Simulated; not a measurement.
# Rb2ZnF4: one candidate structure, part 3 of 3

Aim: relax Rb2ZnF4 from this start, structure listed in a database for this formula (I4/mmm, No. 139), and see where it ends.

DFT PBE, scalar-relativistic, plane waves, PAW. Earlier steps stand in the parts before.

### 5 Second relaxation

input.yaml reads:

```yaml
crystal:
  lattice:
    - [-2.1168495059, 2.1168495059, 6.9294657663]
    - [2.1168495059, -2.1168495059, 6.9294657663]
    - [2.1168495059, 2.1168495059, -6.9294657663]
  atoms:
    - { symbol: Rb, position: [0.3548631288, 0.3548631288, 0.0] }
    - { symbol: Rb, position: [0.6451368712, 0.6451368712, 0.0] }
    - { symbol: Zn, position: [0.0, 0.0, 0.0] }
    - { symbol: F, position: [0.1466168952, 0.1466168952, 0.0] }
    - { symbol: F, position: [0.8533831048, 0.8533831048, 0.0] }
    - { symbol: F, position: [0.5, 0.0, 0.5] }
    - { symbol: F, position: [0.0, 0.5, 0.5] }
basis:
  ecutwfc: 420
kpoints:
  mp_grid: { grid: [8, 8, 8] }
hamiltonian:
  xc: pbe
scf:
  occupations: { method: gaussian, width: 0.02 }
output:
  forces: true
  stress: true
  eigenvalues: true
  write_density: true
  write_potential: true
  elf: true
  volumetric_format: npy
relax:
  adjacent_minimum: "off"
  f_tol: 0.01
  max_steps: 80
  cell: { stress_tol: 0.05 }
```

Run with:

```console
$ dft run input.yaml --threads 1 --pin off --max-ram 2560MiB --backend cpu --events-out ev --progress --plain --runs-dir out
```

Standard output:

```text
Warning: RAYON_NUM_THREADS=1 ignored (pool sized by the plan → 1); use --threads N
basis.fft_grid_basis auto: the FFT boxes are laid along the combinations [[1, -1, 0], [0, 1, 0], [1, 0, 1]] of the cell's own vectors, 5.987, 7.548 and 4.234 Å long. The dense box has 45×54×30 points. Along the cell's own vectors, as sized, it would have 54×54×54, 2.16 times as many. Of the 16 symmetry operations that the crystal satisfies within crystal.symmetry.tolerance (time reversal apart; of a slab, those that keep its plane) the dense box along the cell's own vectors carries 16, and the one as laid loses 14 of those. basis.fft_grid_basis: typed keeps the cell's own vectors: state it where this run's energies or levels are differenced outside the engine with another run's, or held beside a run that keeps those vectors. Those combinations have planes normal to reciprocal vector 3, as the cell's own vectors have. Each planar average written beside output.write_density, output.write_potential has a row for each plane of the box: 30. The volumetric files lie along those combinations, not along the cell's own vectors: a cube or XSF file states them, and fields.json those of NumPy files.
Engine: dft, aarch64-unknown-linux-gnu
Pseudopotentials: kind: paw
Pseudopotential: Rb, paw, valence charge 9, recommended cutoff 420 eV (normal), Rb.paw
Pseudopotential: Zn, paw, valence charge 12, recommended cutoff 420 eV (normal), Zn.paw
Pseudopotential: F, paw, valence charge 7, recommended cutoff 420 eV (normal), F.paw
Functional definition: PBE
  parameter kappa = 0.804
  parameter beta = 0.06672455060314922
  exchange = pbe_x(kappa = kappa, mu = beta*pi^2/3)
  correlation = pbe_c(beta = beta)
Crystal: 7 atoms, lattice volume = 124.205 Å³
Basis set: ecut = 420 eV, 2415 PW (Γ), FFT grids on a1−a2, a2, a1+a3, exchange–correlation on 90×108×60 points (8 copies of the dense FFT grid, shifted against one another)
Bands: 36, of which v1, the nominal top of the filled ones, is band 29 counted from 1 (28 counted from 0)
Symmetry: 16 space group operations
Space group: I4/mmm (ITA 139), of the structure as read, at distance tolerance 5.0e-5 Å
k-points: 59 of 512
Non-local potential: Rb, projectors of the file, l = 0: 3, l = 1: 2, l = 2: 2
Non-local potential: Zn, projectors of the file, l = 0: 2, l = 1: 2, l = 2: 3, l = 3: 1
Non-local potential: F, projectors of the file, l = 0: 2, l = 1: 2, l = 2: 1
PAW form: soft (Blöchl's): semilocal exchange-correlation on the pseudo side does not see the compensation charge
PAW one-centre angular grid: Rb, 110 points (default); XC on 64 Gauss nodes
PAW one-centre angular grid: Zn, 590 points (default); XC on 64 Gauss nodes
PAW one-centre angular grid: F, 110 points (default); XC on 64 Gauss nodes
Initial density: superposition of atomic densities (neutral atoms: chi_scale 0, normalization atom), corrected by the library's trained network
Initial wavefunctions: pseudopotential atomic-orbital guess
Functional: x = pbe(κ = 0.804, μ = 0.2195149727645171), c = pbe(β = 0.06672455060314922)
SCF iter   1: F=—  HF=-13094.168830 eV  |F-HF|=—  |Δ(HF+E_count)|=         —  Δρ=7.05e-4  dr2=3.27e-4  ethr=1.77e-3  ⟨swp⟩=7.9  Hψ=10630  notcnv=0  defer=1
preconditioner: auto → Resta (q_TF=auto, 2.403 Å⁻¹)  ε∞=3.5  [insulator: Δε(μ)=4.366 eV  Ē_g=16.061 eV  σ=0.020 eV  W_gap=1.00  n_scr=32 (ndim 8)  ℏωp=25.4 eV  f_vac=0.120  D(μ)=0.00/eV (n_scr^D=0)  ε∞_Penn≈3.5]
SCF iter   2: F=—  HF=-13094.169609 eV  |F-HF|=—  |Δ(HF+E_count)|=   7.80e-4  Δρ=4.30e-4  dr2=1.60e-4  ethr=5.63e-7  ⟨swp⟩=3.1  Hψ=5048  notcnv=0  defer=118
SCF iter   3: F=—  HF=-13094.169827 eV  |F-HF|=—  |Δ(HF+E_count)|=   2.18e-4  Δρ=3.30e-4  dr2=8.16e-5  ethr=2.75e-7  ⟨swp⟩=2.0  Hψ=3802  notcnv=0  defer=118
SCF iter   4: F=—  HF=-13094.169894 eV  |F-HF|=—  |Δ(HF+E_count)|=   6.62e-5  Δρ=1.06e-4  dr2=9.44e-6  ethr=1.41e-7  ⟨swp⟩=2.1  Hψ=3223  notcnv=0  defer=118
SCF iter   5: F=—  HF=-13094.169896 eV  |F-HF|=—  |Δ(HF+E_count)|=   2.34e-6  Δρ=3.36e-5  dr2=9.64e-7  ethr=1.63e-8  ⟨swp⟩=2.0  Hψ=3593  notcnv=0  defer=118
SCF iter   6: F=—  HF=-13094.169896 eV  |F-HF|=—  |Δ(HF+E_count)|=   6.99e-8  Δρ=1.32e-5  dr2=1.53e-7  ethr=1.66e-9  ⟨swp⟩=2.1  Hψ=3254  notcnv=0  defer=118
SCF iter   7: F=-13094.169896 eV  HF=-13094.169896 eV  |F-HF|=8.51e-9  |Δ(HF+E_count)|=   7.10e-8  Δρ=3.56e-6  dr2=1.28e-8  ethr=1.72e-10  ⟨swp⟩=13.6  Hψ=16690  notcnv=0
SCF 1 converged in 7 iterations: F = -13094.169896 eV  dr2 = 1.28e-8
relax step   1: F+E_penalty+E_count = -13094.16989586 eV  Δ(F+E_penalty+E_count) = +0.000e0 eV  max|allowed force component| = 2.846e-4 eV/Å  Δτ_max = 0.0000 Å  P = +0.005 GPa  Ω = 124.205 Å³  (7 SCF iters, dr2 threshold 1.00e-7 eV, accepted)
Initial density: handed on by an earlier stage of this run
Initial wavefunctions: pseudopotential atomic-orbital guess (no wavefunctions were taken with the density)
iter 1 solved again at ethr=1.69e-7 eV; its pass at ethr=3.10e-3 eV (dr2=9.83e-5 eV) is discarded
SCF iter   1: F=—  HF=-13094.169835 eV  |F-HF|=—  |Δ(HF+E_count)|=         —  Δρ=4.98e-6  dr2=1.79e-8  ethr=1.69e-7  ⟨swp⟩=3.8  Hψ=16442  notcnv=0
eigensolver tolerance schedule: the retry pair's looser diagonalisation over-reported the residual by 5496.51 of it (diagonalisation noise at 0.43 of the residual, at the tolerance the schedule requests for it); recorded, not acted on — ethr = c·dr2/N_el stays at c = 1.0e-1
preconditioner: auto → Resta (q_TF=auto, 2.403 Å⁻¹)  ε∞=3.5  [insulator: Δε(μ)=4.383 eV  Ē_g=16.069 eV  σ=0.020 eV  W_gap=1.00  n_scr=32 (ndim 8)  ℏωp=25.4 eV  f_vac=0.119  D(μ)=0.00/eV (n_scr^D=0)  ε∞_Penn≈3.5]
SCF iter   2: F=—  HF=-13094.169896 eV  |F-HF|=—  |Δ(HF+E_count)|=   6.13e-5  Δρ=3.94e-6  dr2=1.22e-8  ethr=3.08e-11  ⟨swp⟩=3.1  Hψ=5520  notcnv=0
SCF iter   3: F=—  HF=-13094.169896 eV  |F-HF|=—  |Δ(HF+E_count)|=   2.61e-9  Δρ=1.75e-6  dr2=3.05e-9  ethr=2.11e-11  ⟨swp⟩=2.0  Hψ=2867  notcnv=0
SCF iter   4: F=—  HF=-13094.169896 eV  |F-HF|=—  |Δ(HF+E_count)|=   4.30e-9  Δρ=7.42e-7  dr2=7.34e-10  ethr=5.25e-12  ⟨swp⟩=2.0  Hψ=3210  notcnv=0
SCF iter   5: F=—  HF=-13094.169896 eV  |F-HF|=—  |Δ(HF+E_count)|=  6.55e-10  Δρ=4.72e-7  dr2=1.33e-10  ethr=1.27e-12  ⟨swp⟩=2.0  Hψ=3807  notcnv=0
SCF iter   6: F=—  HF=-13094.169896 eV  |F-HF|=—  |Δ(HF+E_count)|=  7.28e-12  Δρ=3.74e-7  dr2=8.69e-11  ethr=1.00e-12  ⟨swp⟩=6.0  Hψ=10090  notcnv=0
SCF iter   7: F=-13094.169896 eV  HF=-13094.169896 eV  |F-HF|=3.64e-12  |Δ(HF+E_count)|=  6.18e-11  Δρ=1.56e-7  dr2=1.41e-11  ethr=1.00e-12  ⟨swp⟩=6.0  Hψ=10230  notcnv=0
SCF 2 converged in 7 iterations: F = -13094.169896 eV  dr2 = 1.41e-11
relax step   2: F+E_penalty+E_count = -13094.16989587 eV  Δ(F+E_penalty+E_count) = -4.009e-9 eV  max|allowed force component| = 2.993e-4 eV/Å  Δτ_max = 0.0000 Å  P = +0.005 GPa  Ω = 124.205 Å³  stress off target by 7.53e-3 GPa  SCF on the basis re-selected at this cell (its energy is not comparable with the rows above)  (7 SCF iters)
basis re-selected at this cell: Δ(F+E_penalty+E_count) = -4.009e-9 eV, ΔP = -0.000 GPa vs the last step (what re-selecting the basis moved, of the pressure what is left beyond the Pulay correction that the steps carried, after the strain that the cell walked since its last selection, with what the two solves' SCF thresholds leave and, on support functions, any second-order correction that the steps lacked; it is no measure of the basis error at this ecutwfc). This SCF's stress stands 7.53e-3 GPa from its target on what of the cell is left free (relax.cell.stress_tol is 5.00e-2 GPa) and its largest allowed force component is 2.99e-4 eV/Å (relax.f_tol is 1.00e-2 eV/Å): within both
SCF converged after 7 iterations
Free energy (F): -13094.169896 eV
Harris-Foulkes:  -13094.169896 eV  (|F-HF|=3.64e-12)
Internal energy: -13094.169896 eV  (E = F + TS)
E sigma→0 (E₀):  -13094.169896 eV
Fermi energy:    5.095596 eV
--- Per-component energies (eV) ---
  E_band       = -252.632922
  E_kinetic    = 1343.529761
  E_local      = -6140.904492  (includes V_loc(G=0)·N_el)
  E_nonlocal   = 1263.746779
  E_hartree    = 2383.319638
  E_xc         = -718.230137
  E_vxc        = -735.845227  (∫ρ·V_xc dr)
  E_paw        = -7874.448151  (= ΣΔE_a)
  E_vpaw       = -749.806732  (= ΣTr[D̂ρ^β])
  E_aug_tail   = 0.007766  (compensation charges beyond the density's cutoff)
  E_ewald      = -3351.191061
  E_smearing   = -0.000000  (= −TS)
  E_closure    = -0.000000  (closes the sum)
  Σ components = -13094.169896   (vs F -13094.169896, Δ=0.00e0)
--- Forces (eV/Å), atoms counted from 1 ---
  atom   1  Rb     0.00000000    -0.00000000     0.00029591
  atom   2  Rb     0.00000000    -0.00000000    -0.00029591
  atom   3  Zn     0.00000000    -0.00000000     0.00000000
  atom   4  F     -0.00000000    -0.00000000    -0.00029928
  atom   5  F     -0.00000000     0.00000000     0.00029928
  atom   6  F      0.00000000    -0.00000000    -0.00000000
  atom   7  F      0.00000000     0.00000000    -0.00000000
  max |Σ_I F_I| component: 1.76e-18 eV/Å
--- Stress (GPa, compression-positive) ---
        0.007534       0.000000       0.000000
        0.000000       0.007534       0.000000
        0.000000       0.000000       0.000985
  P = ⅓ Tr σ = 0.0054 GPa (0.054 kbar)
--- Band table (eV; the first three rows and the last of 59) ---
  k-point 0: bands = ["-20.7380", "-20.6534", "-17.6898", "-17.3513", "-17.0167", "-16.9946", "-5.0191", "-4.7780", "-4.7780", "-4.7246", "-4.7246", "-4.6536", "-0.9205", "-0.3196", "-0.3196", "-0.2253", "-0.2253", "-0.2229", "0.0147", "0.3244", "1.3276", "1.4707", "1.4707", "1.7007", "1.7022", "1.8644", "1.8644", "1.9324", "1.9324", "7.2868", "10.3313", "10.9167", "11.4474", "11.9468", "12.6361", "13.0341"]
  k-point 1: bands = ["-20.7239", "-20.6497", "-17.6639", "-17.3701", "-17.0214", "-17.0040", "-5.0357", "-4.8325", "-4.7796", "-4.7414", "-4.7028", "-4.6307", "-0.9309", "-0.7325", "-0.5960", "-0.4211", "-0.3641", "-0.2767", "0.4174", "0.6287", "1.3513", "1.3797", "1.5460", "1.6102", "1.6306", "1.9048", "1.9277", "1.9386", "2.1176", "7.7804", "10.5002", "11.0255", "11.8311", "12.2596", "12.8010", "13.1301"]
  k-point 2: bands = ["-20.6916", "-20.6426", "-17.5957", "-17.4150", "-17.0269", "-17.0254", "-5.0617", "-4.9612", "-4.8136", "-4.7841", "-4.7394", "-4.6201", "-1.2525", "-1.1891", "-0.9402", "-0.5548", "-0.4840", "-0.4541", "0.6092", "1.2527", "1.3036", "1.4864", "1.5357", "1.5595", "1.6680", "1.9241", "1.9542", "2.1497", "2.5084", "8.9540", "10.7225", "11.1407", "12.4212", "12.8131", "13.1680", "13.5961"]
  k-point 58: bands = ["-20.7028", "-20.6887", "-17.7017", "-17.3513", "-16.9994", "-16.9982", "-4.9717", "-4.8439", "-4.8439", "-4.7134", "-4.6549", "-4.6549", "-0.9584", "-0.3258", "-0.3258", "-0.2229", "-0.2155", "-0.2155", "0.0148", "0.5517", "1.3307", "1.4432", "1.4432", "1.4651", "1.6578", "1.8805", "1.8805", "1.9305", "1.9305", "8.1380", "9.1602", "10.5362", "11.7291", "12.5567", "13.0098", "13.0098"]
--- Relaxed structure (1 steps of the walk, 1 accepted, 1 SCFs on fresh bases) ---
  F+E_penalty+E_count = -13094.16989587 eV   max|allowed force component| = 2.993e-4 eV/Å   (the final SCF, on the basis selected at the relaxed cell)
  cell:  # Å, volume = 124.2052 Å³
    - [-2.1168495059, 2.1168495059, 6.9294657663]
    - [2.1168495059, -2.1168495059, 6.9294657663]
    - [2.1168495059, 2.1168495059, -6.9294657663]
  atoms:
    - { symbol: Rb, position: [0.3548631288, 0.3548631288, 0.0] }
    - { symbol: Rb, position: [0.6451368712000001, 0.6451368712000001, 0.0] }
    - { symbol: Zn, position: [0.0, 0.0, 0.0] }
    - { symbol: F, position: [0.1466168952, 0.1466168952, 0.0] }
    - { symbol: F, position: [0.8533831048, 0.8533831048, 0.0] }
    - { symbol: F, position: [0.5, 0.0, 0.5] }
    - { symbol: F, position: [0.0, 0.5, 0.5] }
```

Run time: 39 s. Hardware: 1 thread of Arm Neoverse V1, shared host; peak memory 0.52 GiB.

Step by step:

```csv
step,E - E(step 1) (eV/cell),largest force component (eV/Å),pressure (GPa),volume (Å³)
1,0.0000,0.0003,0.01,124.21
2,0.0000,0.0003,0.01,124.21
```

Step 1 is the start. Step 2 repeats the geometry before it on a plane-wave basis chosen anew for that cell, so its energy need not be comparable with the rows above.

Lengths and angles in the start's conventional setting:

|  | before | after | change |
| --- | --- | --- | --- |
| a (Å) | 4.234 | 4.234 | 0.0 % |
| b (Å) | 4.234 | 4.234 | 0.0 % |
| c (Å) | 13.859 | 13.859 | 0.0 % |
| volume (Å³/atom) | 17.74 | 17.74 | 0.0 % |
| shortest distance (Å) | 2.032 | 2.032 | 0.0 % |
| space group (0.01 Å) | I4/mmm | I4/mmm | same |

The run keeps the 16 symmetry operations of the start, so it could not have lowered the symmetry.

Axes a, b and c in the maps are those of this run's conventional cell (a, b, c = 4.234, 4.234, 13.859 Å).

Density in a lattice plane of the grid's cell (edges 4.23 and 13.86 Å, at 0.000 of the third edge), which holds Rb and Zn and F.

Values in e/Å³, 12 rows by 6 columns:
```
 0.64  0.20  0.07  0.13  0.07  0.20
 9.10  0.93  0.04  0.01  0.04  0.93
 0.11  0.05  0.01  0.00  0.01  0.05
 1.72  1.38  0.08  0.01  0.08  1.38
 1.07  0.39  0.08  0.13  0.08  0.39
 0.02  0.05  1.30 14.01  1.30  0.05
 1.07  0.39  0.08  0.13  0.08  0.39
 1.72  1.38  0.08  0.01  0.08  1.38
 0.11  0.05  0.01  0.00  0.01  0.05
 9.10  0.93  0.04  0.01  0.04  0.93
 0.64  0.20  0.07  0.13  0.07  0.20
46.56  1.29  1.34 14.02  1.34  1.29
```
Columns run along the first of these edges and rows up along the second, over one cell in 6 and 12 even steps from the bottom left corner. Atoms in the plane (fractional): Rb at (0.00, 0.35), Rb at (0.00, 0.65), Zn at (0.00, 0.00), F at (0.00, 0.15), F at (0.00, 0.85), F at (0.50, 0.50), F at (0.50, 0.00).

ELF in the same plane.

Ten even steps from '0' (0.00) to '9' (0.88):
```
01169611
87100017
59500059
87300037
00000000
99600069
08910198
99500059
51079702
00594950
52079701
99500059
08910198
99600069
00000000
87300037
59500059
87100017
01169611
00184810
```
Columns run along the first of these edges and rows up along the second, over one cell in 8 and 20 even steps from the bottom left corner. Atoms in the plane (fractional): Rb at (0.00, 0.35), Rb at (0.00, 0.65), Zn at (0.00, 0.00), F at (0.00, 0.15), F at (0.00, 0.85), F at (0.50, 0.50), F at (0.50, 0.00).

Both are smooth fields of the valence electrons: close to the nuclei they are not physical.

The highest ELF values outside the cores: 0.83 in the shell around F, 0.6 Å from F.

### 6 Results

The summary covers parts 1 to 3. Changes of volume or cell count from the first structure of part 1.

Formation energies count from the elements, computed with the same settings in runs not shown here.

| quantity | value |
| --- | --- |
| cell (conventional) | a = 4.234 Å, b = 4.234 Å, c = 13.859 Å, α = 90.00°, β = 90.00°, γ = 90.00° |
| space group | I4/mmm (No. 139) |
| volume | 17.74 Å³/atom |
| gap on the mesh | 4.38 eV |
| formation energy from the elements | -2.581 eV/atom |

What this shows: The space group stayed I4/mmm, and from the first guess the volume went from 16.61 to 17.74 Å³/atom. With -2.58 eV/atom it lies under the elements, which doesn't yet make it stable against other compounds of them.

These are semilocal Kohn-Sham gaps, which aren't the measured quantity. Such gaps usually fall short of the measured ones.
